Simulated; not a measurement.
# Ge2Sb2Te5 (Cm): notebook, part 3 of 3

The steps go on from the part before.

## 4. Relaxation of cell and atoms, PBE, target pressure 2 GPa, at which the enthalpy is minimised

input.yaml reads:

```yaml
crystal:
  lattice:
    - [6.839136, -3.066006, 0.0]
    - [6.839136, 3.066006, 0.0]
    - [-6.830977, 0.0, 6.847609]
  atoms:
    - { symbol: Te, position: [0.594702, 0.594702, 0.386433] }
    - { symbol: Te, position: [0.795288, 0.795288, 0.196112] }
    - { symbol: Te, position: [0.008324, 0.008324, 0.006435] }
    - { symbol: Te, position: [0.206519, 0.206519, 0.809803] }
    - { symbol: Te, position: [0.399959, 0.399959, 0.597118] }
    - { symbol: Sb, position: [0.901708, 0.901708, 0.587873] }
    - { symbol: Sb, position: [0.11187, 0.11187, 0.417352] }
    - { symbol: Ge, position: [0.284287, 0.284287, 0.18783] }
    - { symbol: Ge, position: [0.497343, 0.497343, 0.011044] }
hamiltonian:
  xc: pbe
  pseudopotentials: { kind: paw }
kpoints:
  mp_grid: { grid: [4, 4, 3] }
scf:
  occupations: { method: fermi_dirac, width: 0.05 }
output:
  forces: true
  stress: true
  eigenvalues: true
relax:
  f_tol: 0.01
  max_steps: 40
  cell: { stress_tol: 0.05, p_target: 2.0 }
```

Potentials or basis: built-in PAW.

Command:

```sh
$ dft run input.yaml --threads 4 --pin off --max-ram 11264MiB --backend cpu --events-out ev --progress --plain --runs-dir out
```

Output:

```text
Warning: RAYON_NUM_THREADS=4 ignored (pool sized by the plan → 4); use --threads N
Engine: dft, aarch64-unknown-linux-gnu
Pseudopotentials: kind: paw
Pseudopotential: Te, paw, valence charge 16, recommended cutoff 420 eV (normal), Te.paw
Pseudopotential: Sb, paw, valence charge 15, recommended cutoff 420 eV (normal), Sb.paw
Pseudopotential: Ge, paw, valence charge 14, recommended cutoff 420 eV (normal), Ge.paw
Functional definition: PBE
  parameter kappa = 0.804
  parameter beta = 0.06672455060314922
  exchange = pbe_x(kappa = kappa, mu = beta*pi^2/3)
  correlation = pbe_c(beta = beta)
Crystal: 9 atoms, lattice volume = 287.173 Å³
Basis set: ecut = 420 eV, 5631 PW (Γ), exchange–correlation on 108×108×144 points (8 copies of the dense FFT grid, shifted against one another)
[... 201 lines left out ...]
  k-point 1: bands = ["-27.9847", "-27.9755", "-27.9349", "-27.9037", "-27.9006", "-27.8830", "-27.8633", "-27.8500", "-27.7982", "-27.7960", "-27.7882", "-27.7862", "-27.7775", "-27.7759", "-27.7739", "-27.7203", "-27.7176", "-27.7015", "-27.7000", "-27.6951", "-27.5305", "-27.5232", "-27.3721", "-27.3562", "-27.3158", "-20.5044", "-20.4998", "-20.4888", "-20.4835", "-20.4821", "-20.4811", "-20.4806", "-20.4797", "-20.4783", "-20.4770", "-15.7586", "-15.7498", "-15.7442", "-15.7432", "-15.7420", "-15.7369", "-15.7331", "-15.7200", "-15.7195", "-15.7132", "-3.8831", "-2.8324", "-2.1171", "-1.8334", "-1.7316", "-0.0887", "0.7491", "1.3240", "2.5250", "3.6172", "3.6978", "4.2504", "4.4303", "5.2792", "5.7108", "6.1266", "6.2718", "6.5041", "7.0723", "7.2249", "7.8079", "8.1224", "8.1769", "8.7013", "10.2170", "10.4908", "10.8320", "11.3595", "11.8050", "11.9271", "12.4796", "12.5840", "13.0518", "13.6020", "13.6845", "13.9191", "14.1179", "14.4957"]
  k-point 2: bands = ["-27.9844", "-27.9755", "-27.9349", "-27.9037", "-27.9006", "-27.8827", "-27.8633", "-27.8500", "-27.7982", "-27.7960", "-27.7881", "-27.7862", "-27.7775", "-27.7759", "-27.7739", "-27.7203", "-27.7176", "-27.7015", "-27.7000", "-27.6951", "-27.5305", "-27.5232", "-27.3721", "-27.3562", "-27.3158", "-20.5047", "-20.4998", "-20.4892", "-20.4836", "-20.4827", "-20.4814", "-20.4799", "-20.4797", "-20.4783", "-20.4769", "-15.7586", "-15.7499", "-15.7443", "-15.7431", "-15.7421", "-15.7370", "-15.7331", "-15.7200", "-15.7195", "-15.7132", "-3.8407", "-2.3097", "-2.1022", "-2.0480", "-1.7481", "-0.5224", "0.0639", "0.6727", "2.2954", "4.0690", "4.6738", "4.9045", "5.2290", "5.6235", "5.7918", "6.0738", "6.5676", "6.6051", "7.0125", "7.3284", "7.6318", "7.8394", "8.5198", "8.7375", "10.0554", "10.2196", "10.5365", "11.2221", "11.5900", "11.7540", "12.1167", "12.2183", "12.7400", "12.9110", "13.1399", "13.6222", "13.8876", "14.2121"]
  k-point 16: bands = ["-27.9847", "-27.9755", "-27.9349", "-27.9037", "-27.9006", "-27.8830", "-27.8633", "-27.8500", "-27.7982", "-27.7960", "-27.7882", "-27.7862", "-27.7775", "-27.7759", "-27.7739", "-27.7203", "-27.7176", "-27.7015", "-27.7000", "-27.6951", "-27.5305", "-27.5232", "-27.3721", "-27.3562", "-27.3158", "-20.5046", "-20.4999", "-20.4884", "-20.4835", "-20.4827", "-20.4819", "-20.4802", "-20.4787", "-20.4783", "-20.4767", "-15.7586", "-15.7498", "-15.7445", "-15.7432", "-15.7417", "-15.7370", "-15.7331", "-15.7200", "-15.7195", "-15.7131", "-3.6073", "-3.1798", "-2.1685", "-1.9115", "-1.8068", "0.1611", "0.8368", "1.6220", "2.1938", "3.4693", "3.8139", "4.5880", "5.0321", "5.2316", "5.2552", "5.9525", "6.1857", "6.3266", "6.7459", "7.4391", "7.8880", "8.0025", "8.2261", "8.7765", "9.7016", "10.1930", "10.9647", "11.5059", "11.7058", "12.3277", "12.4258", "12.7465", "12.9125", "13.2199", "13.3702", "13.9821", "14.0539", "14.2334"]
--- Relaxed structure (10 steps of the walk, 8 accepted, 1 SCFs on fresh bases) ---
  F+E_penalty+E_count = -56459.23728364 eV   max|allowed force component| = 5.612e-3 eV/Å   (the final SCF, on the basis selected at the relaxed cell)
  cell:  # Å, volume = 271.3707 Å³
    - [6.716676332887046, -3.0209505332722006, -0.03247949327437654]
    - [6.716676332887046, 3.0209505332722006, -0.03247949327437654]
    - [-6.741183157763907, 0.0, 6.719654039874771]
  atoms:
    - { symbol: Te, position: [0.5962633122399986, 0.5962633122399986, 0.39042195768622817] }
    - { symbol: Te, position: [0.7964449789313841, 0.7964449789313841, 0.18431338424542903] }
    - { symbol: Te, position: [-6.576501508573384e-5, -6.576501508573384e-5, -0.002865247647080891] }
    - { symbol: Te, position: [0.21154135805914187, 0.21154135805914187, 0.8141375641091537] }
    - { symbol: Te, position: [0.4121892462587913, 0.4121892462587913, 0.603117876557966] }
    - { symbol: Sb, position: [0.894491542690812, 0.894491542690812, 0.5796777170768911] }
    - { symbol: Sb, position: [0.11314989779060476, 0.11314989779060476, 0.42536476978115795] }
    - { symbol: Ge, position: [0.2810701824684591, 0.2810701824684591, 0.19692844943239401] }
    - { symbol: Ge, position: [0.4949152465758944, 0.4949152465758944, 0.008903528757861847] }
```

Run time: 2.1 min. Hardware: 4 threads of Arm Neoverse V2, shared host; peak memory 1.1 GiB.

Results:

- Free energy: -56459.2373 eV
- Relaxed volume: 30.15 Å³/atom
- Relaxed cell: a = 7.365 Å, b = 7.365 Å, c = 9.518 Å, α = 130.47°, β = 130.47°, γ = 48.43°
- Space group after relaxing (to 0.05 Å): Cm (No. 8)
- Energy change on relaxing (the enthalpy is what falls): +6.3 meV/atom
- Ionic steps: 9
- Pressure after relaxing: 2.0 GPa
- Largest force after relaxing: 0.007 eV/Å
- Band gap on the k mesh: 0.16 eV, direct

Forces on the atoms (eV/Å):
```
Te   0.000  0.000 -0.002
Te  -0.004  0.000 -0.001
Te  -0.001  0.000 -0.001
Te   0.006  0.000 -0.004
Te   0.004  0.000  0.002
Sb   0.000  0.000  0.002
Sb  -0.004  0.000  0.005
Ge   0.002  0.000  0.000
Ge  -0.003  0.000  0.000
```

The path:
| step | energy change (eV) | largest force (eV/Å) | volume (Å³) |
| --- | --- | --- | --- |
| 1 | 0.0000 | 0.1584 | 287.17 |
| 2 | 0.2343 | 0.1964 | 261.55 |
| 3 | 0.0611 | 0.0428 | 271.39 |
| 4 | 0.0705 | 0.0388 | 270.41 |
| 5 | 0.0670 | 0.0600 | 270.48 |
| 6 | 0.0601 | 0.0433 | 270.99 |
| 7 | 0.0555 | 0.0166 | 271.27 |
| 8 | 0.0541 | 0.0072 | 271.37 |
| 9 | 0.0568 | 0.0071 | 271.37 |

Final structure:
```yaml
crystal:
  lattice:
    - [6.71668, -3.02095, -0.03248]
    - [6.71668, 3.02095, -0.03248]
    - [-6.74118, 0.00000, 6.71965]
  atoms:
    - { symbol: Te, position: [0.59626, 0.59626, 0.39042] }
    - { symbol: Te, position: [0.79644, 0.79644, 0.18431] }
    - { symbol: Te, position: [0.99993, 0.99993, 0.99713] }
    - { symbol: Te, position: [0.21154, 0.21154, 0.81414] }
    - { symbol: Te, position: [0.41219, 0.41219, 0.60312] }
    - { symbol: Sb, position: [0.89449, 0.89449, 0.57968] }
    - { symbol: Sb, position: [0.11315, 0.11315, 0.42536] }
    - { symbol: Ge, position: [0.28107, 0.28107, 0.19693] }
    - { symbol: Ge, position: [0.49492, 0.49492, 0.00890] }
```

Caveat: odd divisions of the mesh miss points on the zone boundary, where band edges often lie, so the gap on the mesh can be too wide; the plane-wave basis is chosen anew once the cell has moved, so the energies of steps on either side of that aren't comparable; spin-orbit coupling is left out, which moves the levels of the heavy elements. A k mesh can miss the band edges.

## 5. Overview

| level | cell | k mesh | target pressure (GPa) | gap on the mesh (eV) | pressure (GPa) | largest force (eV/Å) |
| --- | --- | --- | --- | --- | --- | --- |
| PBE | relaxed to 20 GPa | 4 × 4 × 3 | 20 | none | 20.0 | 0.01 |
| RPBE | relaxed | 5 × 5 × 4 | - | 0.46 | 0.0 | - |
| PBE | relaxed to 2 GPa | 4 × 4 × 3 | 2 | 0.16 | 2.0 | 0.01 |

Alike in all rows: task relaxation of cell and atoms; potentials or basis built-in PAW; no spin polarisation; cutoff (eV) 420; smearing fermi-dirac 0.05 eV.

Caveats: the plane-wave basis is chosen anew once the cell has moved, so the energies of steps on either side of that aren't comparable; odd divisions of the mesh miss points on the zone boundary, where band edges often lie, so the gap on the mesh can be too wide (some runs); spin-orbit coupling is left out, which moves the levels of the heavy elements (some runs); the volume moved by over 15 % (some runs); the PAW data sets come from PBE, with cores solved anew for the run's functional, which leaves a small shift of forces and pressure (some runs).

Absolute energies hang on the potentials; compare differences alone.
